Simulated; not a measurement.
# GeP₂H (quartet): PBE, BLYP, r2SCAN, PBE0, B3LYP over vertical spin and charge gaps and displaced geometries, cc-pVDZ, part 2 of 3

Gaussian basis; cc-pVDZ, all electrons in the functionals. The steps go on from the part before.

**17. r2SCAN, displaced geometry v2**

File in.yaml:

```yaml
crystal:
  periodic: [false, false, false]
  atoms:
    - {symbol: Ge, position_ang: [0.057860, -0.114947, 1.420739]}
    - {symbol: P, position_ang: [-0.107014, 0.570443, -0.713900]}
    - {symbol: P, position_ang: [-0.030394, -0.361935, -2.586760]}
    - {symbol: H, position_ang: [0.052715, 1.876591, -0.961001]}
basis:
  gaussian: {orbitals: cc-pVDZ}
magnetization: {spin_polarized: true, initial_magnetization: 3}
hamiltonian: {xc: {name: r2SCAN}}
```

Run with:

```console
$ dft run in.yaml --threads 1 --pin off --events-out ev --progress --plain --max-ram 2393MiB
```

What it wrote (excerpt; [...] marks lines left out):

```text
Functional definition: r2SCAN
  name "r2SCAN"
  cite "Furness, Kaplan, Ning, Perdew & Sun, J. Phys. Chem. Lett. 11, 8208 (2020) doi:10.1021/acs.jpclett.0c02405"
  cite "Furness, Kaplan, Ning, Perdew & Sun, J. Phys. Chem. Lett. 11, 9248 (2020) doi:10.1021/acs.jpclett.0c03077"
  parent r2scan
[...]
757 factors; integrals over basis functions are off by at most 9.1e-4 eV
[...]
mean field -75107.22401444 eV, -2760.1395730256 hartree, gradient 4.1e-5 eV, S^2 3.795214; 1 other end points of the search recorded, 0 dependent functions left out
reference -75107.22402457 eV, -2760.1395733981 hartree; 33, 30 occupied and 35, 38 virtual orbitals, 757 factors
Total energy: -75107.22402457 eV, -2760.1395733981 hartree
```

It took 9 s on 1 thread of Arm Neoverse V2, shared host.

From the report: ⟨S²⟩ of the determinant 3.795 (pure quartet: 3.75).

From charge 0, quartet: +2.4 kcal/mol.

**18. PBE0, charge 0, quartet**

File in.yaml:

```yaml
crystal:
  periodic: [false, false, false]
  atoms:
    - {symbol: Ge, position_ang: [0.000000, -0.119118, 1.424328]}
    - {symbol: P, position_ang: [0.000000, 0.557898, -0.721905]}
    - {symbol: P, position_ang: [0.000000, -0.342056, -2.586585]}
    - {symbol: H, position_ang: [0.000000, 1.951740, -0.979040]}
basis:
  gaussian: {orbitals: cc-pVDZ}
magnetization: {spin_polarized: true, initial_magnetization: 3}
hamiltonian: {xc: {name: PBE0}}
output: {orbitals: {seedname: orbitals}}
```

Same command.

What it wrote (excerpt; [...] marks lines left out):

```text
Functional definition: PBE0
  name "PBE0"
  cite "Adamo & Barone, J. Chem. Phys. 110, 6158 (1999) doi:10.1063/1.478522"
  cite "Perdew, Burke & Ernzerhof, Phys. Rev. Lett. 77, 3865 (1996) doi:10.1103/PhysRevLett.77.3865"
  parent pbe
[...]
757 factors; integrals over basis functions are off by at most 1.3e-3 eV
[...]
mean field -75094.86997756 eV, -2759.6855705443 hartree, gradient 6.8e-6 eV, S^2 3.794586; 0 other end points of the search recorded, 0 dependent functions left out
reference -75094.87000253 eV, -2759.6855714620 hartree; 33, 30 occupied and 35, 38 virtual orbitals, 757 factors
Total energy: -75094.87000253 eV, -2759.6855714620 hartree
```

Wall time 4.7 s (1 thread of Arm Neoverse V2, shared host).

From the report: ⟨S²⟩ of the determinant 3.795 (pure quartet: 3.75).

**19. PBE0, charge 0, doublet**

in.yaml, as its differences from that of step 18:

```diff
@@ -9,3 +9,3 @@
   gaussian: {orbitals: cc-pVDZ}
-magnetization: {spin_polarized: true, initial_magnetization: 3}
+magnetization: {spin_polarized: true, initial_magnetization: 1}
 hamiltonian: {xc: {name: PBE0}}
```

Same command.

What it wrote (excerpt; [...] marks lines left out):

```text
Functional definition: PBE0
  name "PBE0"
  cite "Adamo & Barone, J. Chem. Phys. 110, 6158 (1999) doi:10.1063/1.478522"
  cite "Perdew, Burke & Ernzerhof, Phys. Rev. Lett. 77, 3865 (1996) doi:10.1103/PhysRevLett.77.3865"
  parent pbe
[...]
757 factors; integrals over basis functions are off by at most 1.3e-3 eV
[...]
mean field -75094.74699901 eV, -2759.6810511659 hartree, gradient 1.8e-5 eV, S^2 1.741652; 9 other end points of the search recorded, 0 dependent functions left out
reference -75094.74702301 eV, -2759.6810520480 hartree; 32, 31 occupied and 36, 37 virtual orbitals, 757 factors
Total energy: -75094.74702301 eV, -2759.6810520480 hartree
```

It took 24 s on 1 thread of Arm Neoverse V2, shared host.

From the report: ⟨S²⟩ of the determinant 1.742 (pure doublet: 0.75). The determinant is far from a pure spin state, so its energy mixes those of several spin states (harmless only where they are near-degenerate, as at dissociation).

From charge 0, quartet: +2.8 kcal/mol.

The fields below are evaluated on a grid from the run's orbitals.

Frontier orbitals at PBE0/cc-pVDZ (alpha spin), with the share of their density that lies nearest to each atom:

| orbital | energy (eV) | lies on |
| --- | --- | --- |
| HOMO | -5.83 | P3 40 %; Ge1 32 %; P2 25 % |
| LUMO | -2.51 | Ge1 80 %; P2 10 % |

ELF in a plane through or near 4 of the atoms.

Ten even steps from '0' (0.00) to '9' (1.00):
```
0000000000000000000000000000
0000000000000000000000000000
0000001222100000012332100000
0000123565430000135676531000
0000357888751000247888863100
0001478998751000257889884200
0012689623652112345446887400
0013788363265455431332578510
0014788363386447622433368610
0013788624782652741562478610
0002577765661751753224688510
0000244431245434544568886410
0000011000389996212568874200
0000000001699998100135542000
0000000001799997000011110000
0000000001699995000000000000
0000000000136641000000000000
0000000000000000000000000000
0000000000000000000000000000
0000000000000000000000000000
```
The map spans 9.5 Å across and 8.1 Å up, centred on the molecule. Atoms in the plane (x, y in Å): Ge1 (2.2, 0.6), P2 (0.0, 0.0), P3 (-1.8, 0.9), H4 (-0.3, -1.4).

log10 of the density (e/Å³) in the same plane.

Ten even steps from '0' (-4.0) to '9' (2.0):
```
0000000000000000000111000000
0000011111111000111111110000
0001122333222111222222221100
0012233444333222333333332210
0022344555443333344444433211
0123445555554433444555443321
0123455666655444555665544321
1133456798665555556886654322
1133456798666666667998654322
0123455666666886666897654322
0123445555666887666666554322
0012334445556666555555543321
0011223334456665544444433221
0000112223456665433333332210
0000000123445554332222221100
0000000112344443322222111000
0000000011233332211111000000
0000000001112211000000000000
0000000000000000000000000000
0000000000000000000000000000
```
The map spans 9.5 Å across and 8.1 Å up, centred on the molecule. Atoms in the plane (x, y in Å): Ge1 (2.2, 0.6), P2 (0.0, 0.0), P3 (-1.8, 0.9), H4 (-0.3, -1.4).

On the surface of density 0.002 e/bohr³ the electrostatic potential runs from -0.18 V near P2 to 0.97 V near H4.

The spin density lies nearest to P3 58 %; Ge1 33 % (beta excess); P2 7 % (both signs).

**20. PBE0, charge 0, sextet**

in.yaml, as its differences from that of step 19:

```diff
@@ -9,4 +9,4 @@
   gaussian: {orbitals: cc-pVDZ}
-magnetization: {spin_polarized: true, initial_magnetization: 1}
+magnetization: {spin_polarized: true, initial_magnetization: 5}
 hamiltonian: {xc: {name: PBE0}}
-output: {orbitals: {seedname: orbitals}}
+output: {forces: true, orbitals: {seedname: orbitals}}
```

Same command.

What it wrote:

```text
Functional definition: PBE0
  name "PBE0"
  cite "Adamo & Barone, J. Chem. Phys. 110, 6158 (1999) doi:10.1063/1.478522"
  cite "Perdew, Burke & Ernzerhof, Phys. Rev. Lett. 77, 3865 (1996) doi:10.1103/PhysRevLett.77.3865"
  parent pbe
  parameter a = 0.25
  parameter kappa = 0.804
  parameter beta = 0.06672455060314922
  exchange = (1 - a)*pbe_x(kappa = kappa, mu = beta*pi^2/3) + a*exact_x
  correlation = pbe_c(beta = beta)
757 factors; integrals over basis functions are off by at most 1.3e-3 eV
mean field evaluation 1: about -75091.0684 eV, gradient 5.7e0 eV
mean field evaluation 2: about -75091.2177 eV, gradient 4.9e0 eV
mean field evaluation 4: about -75091.4570 eV, gradient 2.8e-1 eV
mean field evaluation 8: about -75091.5442 eV, gradient 2.6e-2 eV
mean field evaluation 16: about -75091.5442 eV, gradient 1.6e-4 eV
mean field evaluation 32: about -75090.0873 eV, gradient 1.1e1 eV
mean field -75091.54423481 eV, -2759.5633517523 hartree, gradient 3.4e-7 eV, S^2 8.765430; 4 other end points of the search recorded, 0 dependent functions left out
the calculation of the forces begins
reference -75091.54426108 eV, -2759.5633527180 hartree; 34, 29 occupied and 34, 39 virtual orbitals, 757 factors
Total energy: -75091.54426108 eV, -2759.5633527180 hartree
Atom 0 at     0.000000    -0.119118     1.424328 Å, force     0.000000    -0.904306     2.631201 eV/Å
Atom 1 at     0.000000     0.557898    -0.721905 Å, force    -0.000000     2.019360     0.769822 eV/Å
Atom 2 at     0.000000    -0.342056    -2.586585 Å, force     0.000000    -1.476711    -3.157038 eV/Å
Atom 3 at     0.000000     1.951740    -0.979040 Å, force     0.000000     0.361657    -0.243985 eV/Å
Dipole moment:    -0.000000     0.293208    -0.643124 e Å
```

It took 20 s on 1 thread of Arm Neoverse V2, shared host.

From the report: ⟨S²⟩ of the determinant 8.765 (pure sextet: 8.75).

From charge 0, quartet: +76.7 kcal/mol.

**21. PBE0, charge 1, triplet**

in.yaml, as its differences from that of step 20:

```diff
@@ -9,3 +9,4 @@
   gaussian: {orbitals: cc-pVDZ}
-magnetization: {spin_polarized: true, initial_magnetization: 5}
+total_charge: 1
+magnetization: {spin_polarized: true, initial_magnetization: 2}
 hamiltonian: {xc: {name: PBE0}}
```

Same command.

What it wrote:

```text
Functional definition: PBE0
  name "PBE0"
  cite "Adamo & Barone, J. Chem. Phys. 110, 6158 (1999) doi:10.1063/1.478522"
  cite "Perdew, Burke & Ernzerhof, Phys. Rev. Lett. 77, 3865 (1996) doi:10.1103/PhysRevLett.77.3865"
  parent pbe
  parameter a = 0.25
  parameter kappa = 0.804
  parameter beta = 0.06672455060314922
  exchange = (1 - a)*pbe_x(kappa = kappa, mu = beta*pi^2/3) + a*exact_x
  correlation = pbe_c(beta = beta)
757 factors; integrals over basis functions are off by at most 1.3e-3 eV
mean field evaluation 1: about -75082.1549 eV, gradient 2.3e1 eV
mean field evaluation 2: about -75022.5099 eV, gradient 7.5e1 eV
mean field evaluation 4: about -75086.7876 eV, gradient 7.9e0 eV
mean field evaluation 8: about -75087.4348 eV, gradient 9.4e-1 eV
mean field evaluation 16: about -75087.4514 eV, gradient 1.5e-3 eV
mean field evaluation 32: about -75087.1291 eV, gradient 3.0e0 eV
mean field -75087.45140078 eV, -2759.4129428760 hartree, gradient 8.1e-7 eV, S^2 2.070141; 1 other end points of the search recorded, 0 dependent functions left out
the calculation of the forces begins
reference -75087.45142532 eV, -2759.4129437778 hartree; 32, 30 occupied and 36, 38 virtual orbitals, 757 factors
Total energy: -75087.45142532 eV, -2759.4129437778 hartree
Atom 0 at     0.000000    -0.119118     1.424328 Å, force     0.000000    -0.161750     0.637012 eV/Å
Atom 1 at     0.000000     0.557898    -0.721905 Å, force    -0.000000     0.275456    -0.541091 eV/Å
Atom 2 at     0.000000    -0.342056    -2.586585 Å, force     0.000000    -0.411634    -0.396186 eV/Å
Atom 3 at     0.000000     1.951740    -0.979040 Å, force     0.000000     0.297928     0.300265 eV/Å
Dipole moment:    -0.000000     0.129369     0.091232 e Å
```

Wall time 10 s (1 thread of Arm Neoverse V2, shared host).

From the report: ⟨S²⟩ of the determinant 2.070 (pure triplet: 2.00).

From charge 0, quartet: +171.1 kcal/mol.

**22. PBE0, charge 1, quintet**

in.yaml, as its differences from that of step 21:

```diff
@@ -10,4 +10,4 @@
 total_charge: 1
-magnetization: {spin_polarized: true, initial_magnetization: 2}
+magnetization: {spin_polarized: true, initial_magnetization: 4}
 hamiltonian: {xc: {name: PBE0}}
-output: {forces: true, orbitals: {seedname: orbitals}}
+output: {orbitals: {seedname: orbitals}}
```

The command is unchanged.

What it wrote (excerpt; [...] marks lines left out):

```text
Functional definition: PBE0
  name "PBE0"
  cite "Adamo & Barone, J. Chem. Phys. 110, 6158 (1999) doi:10.1063/1.478522"
  cite "Perdew, Burke & Ernzerhof, Phys. Rev. Lett. 77, 3865 (1996) doi:10.1103/PhysRevLett.77.3865"
  parent pbe
[...]
757 factors; integrals over basis functions are off by at most 1.3e-3 eV
[...]
mean field -75085.44322204 eV, -2759.3391436684 hartree, gradient 1.6e-5 eV, S^2 6.013659; 5 other end points of the search recorded, 0 dependent functions left out
reference -75085.44324821 eV, -2759.3391446305 hartree; 33, 29 occupied and 35, 39 virtual orbitals, 757 factors
Total energy: -75085.44324821 eV, -2759.3391446305 hartree
```

Run time: 18 s. Hardware: 1 thread of Arm Neoverse V2, shared host.

From the report: ⟨S²⟩ of the determinant 6.014 (pure quintet: 6.00).

From charge 0, quartet: +217.4 kcal/mol.

**23. PBE0, displaced geometry v1**

File in.yaml:

```yaml
crystal:
  periodic: [false, false, false]
  atoms:
    - {symbol: Ge, position_ang: [-0.010162, -0.125145, 1.439336]}
    - {symbol: P, position_ang: [-0.010995, 0.535729, -0.718051]}
    - {symbol: P, position_ang: [0.036969, -0.304915, -2.625344]}
    - {symbol: H, position_ang: [-0.065808, 1.926066, -0.987996]}
basis:
  gaussian: {orbitals: cc-pVDZ}
magnetization: {spin_polarized: true, initial_magnetization: 3}
hamiltonian: {xc: {name: PBE0}}
output: {orbitals: {seedname: orbitals}}
```

Same command.

What it wrote (excerpt; [...] marks lines left out):

```text
Functional definition: PBE0
  name "PBE0"
  cite "Adamo & Barone, J. Chem. Phys. 110, 6158 (1999) doi:10.1063/1.478522"
  cite "Perdew, Burke & Ernzerhof, Phys. Rev. Lett. 77, 3865 (1996) doi:10.1103/PhysRevLett.77.3865"
  parent pbe
[...]
757 factors; integrals over basis functions are off by at most 1.3e-3 eV
[...]
mean field -75094.87165401 eV, -2759.6856321528 hartree, gradient 7.5e-6 eV, S^2 3.796371; 0 other end points of the search recorded, 0 dependent functions left out
reference -75094.87167896 eV, -2759.6856330697 hartree; 33, 30 occupied and 35, 38 virtual orbitals, 757 factors
Total energy: -75094.87167896 eV, -2759.6856330697 hartree
```

It took 5 s on 1 thread of Arm Neoverse V2, shared host.

From the report: ⟨S²⟩ of the determinant 3.796 (pure quartet: 3.75).

From charge 0, quartet: 0.0 kcal/mol.

Orbitals, density, ELF and potential are computed afterwards from the orbital file.

Frontier orbitals at PBE0/cc-pVDZ (alpha spin), with the share of their density that lies nearest to each atom:

| orbital | energy (eV) | lies on |
| --- | --- | --- |
| HOMO-1 | -5.98 | P3 38 %; Ge1 37 %; P2 23 % |
| HOMO | -5.52 | Ge1 84 %; P2 7 % |
| LUMO | -2.33 | Ge1 55 %; P2 28 %; P3 12 % |

ELF in a plane through or near 4 of the atoms.

Values, 10 rows by 14 columns:
```
0.00 0.00 0.00 0.00 0.00 0.00 0.00 0.00 0.00 0.00 0.00 0.00 0.00 0.00
0.00 0.00 0.00 0.00 0.00 0.01 0.05 0.02 0.00 0.00 0.00 0.00 0.00 0.00
0.00 0.00 0.00 0.00 0.00 0.57 0.98 0.88 0.03 0.01 0.04 0.05 0.00 0.00
0.00 0.00 0.00 0.01 0.01 0.65 1.00 0.97 0.10 0.08 0.43 0.58 0.25 0.01
0.00 0.02 0.32 0.51 0.34 0.23 0.64 0.27 0.54 0.44 0.66 0.88 0.72 0.11
0.00 0.17 0.74 0.89 0.24 0.76 0.18 0.59 0.79 0.18 0.63 0.38 0.84 0.18
0.00 0.17 0.77 0.86 0.59 0.27 0.58 0.53 0.46 0.20 0.39 0.52 0.79 0.11
0.00 0.05 0.48 0.84 0.91 0.76 0.16 0.05 0.27 0.74 0.87 0.88 0.45 0.03
0.00 0.00 0.11 0.39 0.61 0.44 0.05 0.00 0.13 0.52 0.69 0.49 0.10 0.00
0.00 0.00 0.00 0.00 0.02 0.01 0.00 0.00 0.00 0.02 0.02 0.01 0.00 0.00
```
The map spans 9.6 Å across and 8.0 Å up, centred on the molecule. Atoms in the plane (x, y in Å): Ge1 (2.2, -0.6), P2 (0.0, 0.0), P3 (-1.9, -0.9), H4 (-0.3, 1.4).

log10 of the density (e/Å³) in the same plane.

Ten even steps from '0' (-4.0) to '9' (2.1):
```
0000000000000000000000000000
0000000000000000000000000000
0000000000111211000000000000
0000000011223332211111100000
0000000112344443222222211000
0000001123445544332222221100
0000112223456655433333332210
0011223334456665444444433221
0012334444556666555555443321
0123445555566886655666554322
0123455666666886666897654322
1133456798666666667997654322
1133456798665555556776554322
0123455666655444455555543321
0123445555544333444554443221
0022344454443333344444433211
0011233343332222233333322110
0001122232222111222222221100
0000011111110000111111110000
0000000000000000001111000000
```
The map spans 9.6 Å across and 8.0 Å up, centred on the molecule. Atoms in the plane (x, y in Å): Ge1 (2.2, -0.6), P2 (0.0, 0.0), P3 (-1.9, -0.9), H4 (-0.3, 1.4).

On the surface of density 0.002 e/bohr³ the electrostatic potential runs from -0.14 V near P2 to 0.98 V near H4.

The spin density lies nearest to P3 49 %; Ge1 39 %; P2 8 % (both signs).

**24. PBE0, displaced geometry v2**

File in.yaml:

```yaml
crystal:
  periodic: [false, false, false]
  atoms:
    - {symbol: Ge, position_ang: [0.057860, -0.114947, 1.420739]}
    - {symbol: P, position_ang: [-0.107014, 0.570443, -0.713900]}
    - {symbol: P, position_ang: [-0.030394, -0.361935, -2.586760]}
    - {symbol: H, position_ang: [0.052715, 1.876591, -0.961001]}
basis:
  gaussian: {orbitals: cc-pVDZ}
magnetization: {spin_polarized: true, initial_magnetization: 3}
hamiltonian: {xc: {name: PBE0}}
output: {orbitals: {seedname: orbitals}}
```

Same command.

What it wrote (excerpt; [...] marks lines left out):

```text
Functional definition: PBE0
  name "PBE0"
  cite "Adamo & Barone, J. Chem. Phys. 110, 6158 (1999) doi:10.1063/1.478522"
  cite "Perdew, Burke & Ernzerhof, Phys. Rev. Lett. 77, 3865 (1996) doi:10.1103/PhysRevLett.77.3865"
  parent pbe
[...]
757 factors; integrals over basis functions are off by at most 9.1e-4 eV
[...]
mean field -75094.77273215 eV, -2759.6819968415 hartree, gradient 3.7e-5 eV, S^2 3.793981; 2 other end points of the search recorded, 0 dependent functions left out
reference -75094.77275693 eV, -2759.6819977519 hartree; 33, 30 occupied and 35, 38 virtual orbitals, 757 factors
Total energy: -75094.77275693 eV, -2759.6819977519 hartree
```

Run time: 6 s. Hardware: 1 thread of Arm Neoverse V2, shared host.

From the report: ⟨S²⟩ of the determinant 3.794 (pure quartet: 3.75).

From charge 0, quartet: +2.2 kcal/mol.

Orbitals, density, ELF and potential are computed afterwards from the orbital file.

Frontier orbitals at PBE0/cc-pVDZ (alpha spin), with the share of their density that lies nearest to each atom:

| orbital | energy (eV) | lies on |
| --- | --- | --- |
| HOMO | -5.49 | Ge1 84 %; P2 7 % |
| LUMO | -2.37 | Ge1 57 %; P2 26 %; P3 11 % |

ELF in a plane through or near 4 of the atoms.

Values, 10 rows by 14 columns:
```
0.00 0.00 0.00 0.00 0.00 0.00 0.00 0.00 0.00 0.00 0.00 0.00 0.00 0.00
0.00 0.00 0.00 0.00 0.00 0.00 0.03 0.02 0.00 0.00 0.00 0.00 0.00 0.00
0.00 0.00 0.00 0.00 0.00 0.31 0.92 0.80 0.03 0.00 0.02 0.01 0.00 0.00
0.00 0.00 0.01 0.03 0.01 0.52 1.00 0.98 0.16 0.08 0.42 0.59 0.27 0.01
0.00 0.04 0.39 0.58 0.42 0.28 0.39 0.16 0.58 0.44 0.63 0.89 0.74 0.15
0.00 0.18 0.75 0.88 0.33 0.77 0.18 0.50 0.78 0.15 0.59 0.48 0.84 0.22
0.00 0.20 0.80 0.81 0.68 0.25 0.59 0.54 0.47 0.18 0.56 0.48 0.80 0.14
0.00 0.06 0.52 0.86 0.90 0.77 0.16 0.05 0.34 0.78 0.86 0.90 0.50 0.03
0.00 0.00 0.13 0.41 0.62 0.46 0.05 0.00 0.20 0.62 0.76 0.55 0.12 0.00
0.00 0.00 0.00 0.01 0.02 0.01 0.00 0.00 0.01 0.03 0.05 0.01 0.00 0.00
```
The map spans 9.5 Å across and 8.0 Å up, centred on the molecule. Atoms in the plane (x, y in Å): Ge1 (2.1, -0.6), P2 (0.0, 0.1), P3 (-1.9, -0.9), H4 (-0.3, 1.4).

log10 of the density (e/Å³) in the same plane.

Ten even steps from '0' (-4.0) to '9' (2.1):
```
0000000000000000000000000000
0000000000000000000000000000
0000000000111211100000000000
0000000001223332211111100000
0000000012334433222111111000
0000001123345554332222221100
0000122233456665433333332211
0011233334456665544444433221
0122334445556666555555443321
0123445555566886656666554322
0123455666666886666886554322
1233456787666666667997654322
1233456798665555556886654322
0123455666654444455665544321
0123445555544333444554443221
0012334444443333334444332211
0012233344333222333333332210
0001122233222111222222221100
0000011111111001111111110000
0000000000000000000110000000
```
The map spans 9.5 Å across and 8.0 Å up, centred on the molecule. Atoms in the plane (x, y in Å): Ge1 (2.1, -0.6), P2 (0.0, 0.1), P3 (-1.9, -0.9), H4 (-0.3, 1.4).

On the surface of density 0.002 e/bohr³ the electrostatic potential runs from -0.16 V near P2 to 1.04 V near H4.

The spin density lies nearest to P3 50 %; Ge1 39 %; P2 8 % (both signs).

**25. B3LYP, charge 0, quartet**

File in.yaml:

```yaml
crystal:
  periodic: [false, false, false]
  atoms:
    - {symbol: Ge, position_ang: [0.000000, -0.119118, 1.424328]}
    - {symbol: P, position_ang: [0.000000, 0.557898, -0.721905]}
    - {symbol: P, position_ang: [0.000000, -0.342056, -2.586585]}
    - {symbol: H, position_ang: [0.000000, 1.951740, -0.979040]}
basis:
  gaussian: {orbitals: cc-pVDZ}
magnetization: {spin_polarized: true, initial_magnetization: 3}
hamiltonian: {xc: {name: B3LYP}}
```

Same command.

What it wrote (excerpt; [...] marks lines left out):

```text
Functional definition: B3LYP
  name "B3LYP"
  cite "Stephens, Devlin, Chabalowski & Frisch, J. Phys. Chem. 98, 11623 (1994) doi:10.1021/j100096a001"
  cite "Becke, Phys. Rev. A 38, 3098 (1988) doi:10.1103/PhysRevA.38.3098"
  cite "Lee, Yang & Parr, Phys. Rev. B 37, 785 (1988) doi:10.1103/PhysRevB.37.785"
  cite "Vosko, Wilk & Nusair, Can. J. Phys. 58, 1200 (1980) doi:10.1139/p80-159"
[...]
757 factors; integrals over basis functions are off by at most 1.3e-3 eV
[...]
mean field -75111.10661346 eV, -2760.2822559079 hartree, gradient 5.6e-5 eV, S^2 3.779722; 2 other end points of the search recorded, 0 dependent functions left out
reference -75111.10684129 eV, -2760.2822642804 hartree; 33, 30 occupied and 35, 38 virtual orbitals, 757 factors
Total energy: -75111.10684129 eV, -2760.2822642804 hartree
```

It took 4.8 s on 1 thread of Arm Neoverse V2, shared host.

From the report: ⟨S²⟩ of the determinant 3.780 (pure quartet: 3.75).

**26. B3LYP, charge 0, doublet**

in.yaml, as its differences from that of step 25:

```diff
@@ -9,3 +9,3 @@
   gaussian: {orbitals: cc-pVDZ}
-magnetization: {spin_polarized: true, initial_magnetization: 3}
+magnetization: {spin_polarized: true, initial_magnetization: 1}
 hamiltonian: {xc: {name: B3LYP}}
```

The command is unchanged.

What it wrote (excerpt; [...] marks lines left out):

```text
Functional definition: B3LYP
  name "B3LYP"
  cite "Stephens, Devlin, Chabalowski & Frisch, J. Phys. Chem. 98, 11623 (1994) doi:10.1021/j100096a001"
  cite "Becke, Phys. Rev. A 38, 3098 (1988) doi:10.1103/PhysRevA.38.3098"
  cite "Lee, Yang & Parr, Phys. Rev. B 37, 785 (1988) doi:10.1103/PhysRevB.37.785"
  cite "Vosko, Wilk & Nusair, Can. J. Phys. 58, 1200 (1980) doi:10.1139/p80-159"
[...]
757 factors; integrals over basis functions are off by at most 1.3e-3 eV
[...]
mean field -75111.03222961 eV, -2760.2795223520 hartree, gradient 4.5e-6 eV, S^2 1.701673; 13 other end points of the search recorded, 0 dependent functions left out
reference -75111.03245726 eV, -2760.2795307179 hartree; 32, 31 occupied and 36, 37 virtual orbitals, 757 factors
Total energy: -75111.03245726 eV, -2760.2795307179 hartree
```

Wall time 33 s (1 thread of Arm Neoverse V2, shared host).

From the report: ⟨S²⟩ of the determinant 1.702 (pure doublet: 0.75). The determinant is far from a pure spin state, so its energy mixes those of several spin states (harmless only where they are near-degenerate, as at dissociation).

From charge 0, quartet: +1.7 kcal/mol.

(Continued in part 3 of 3.)
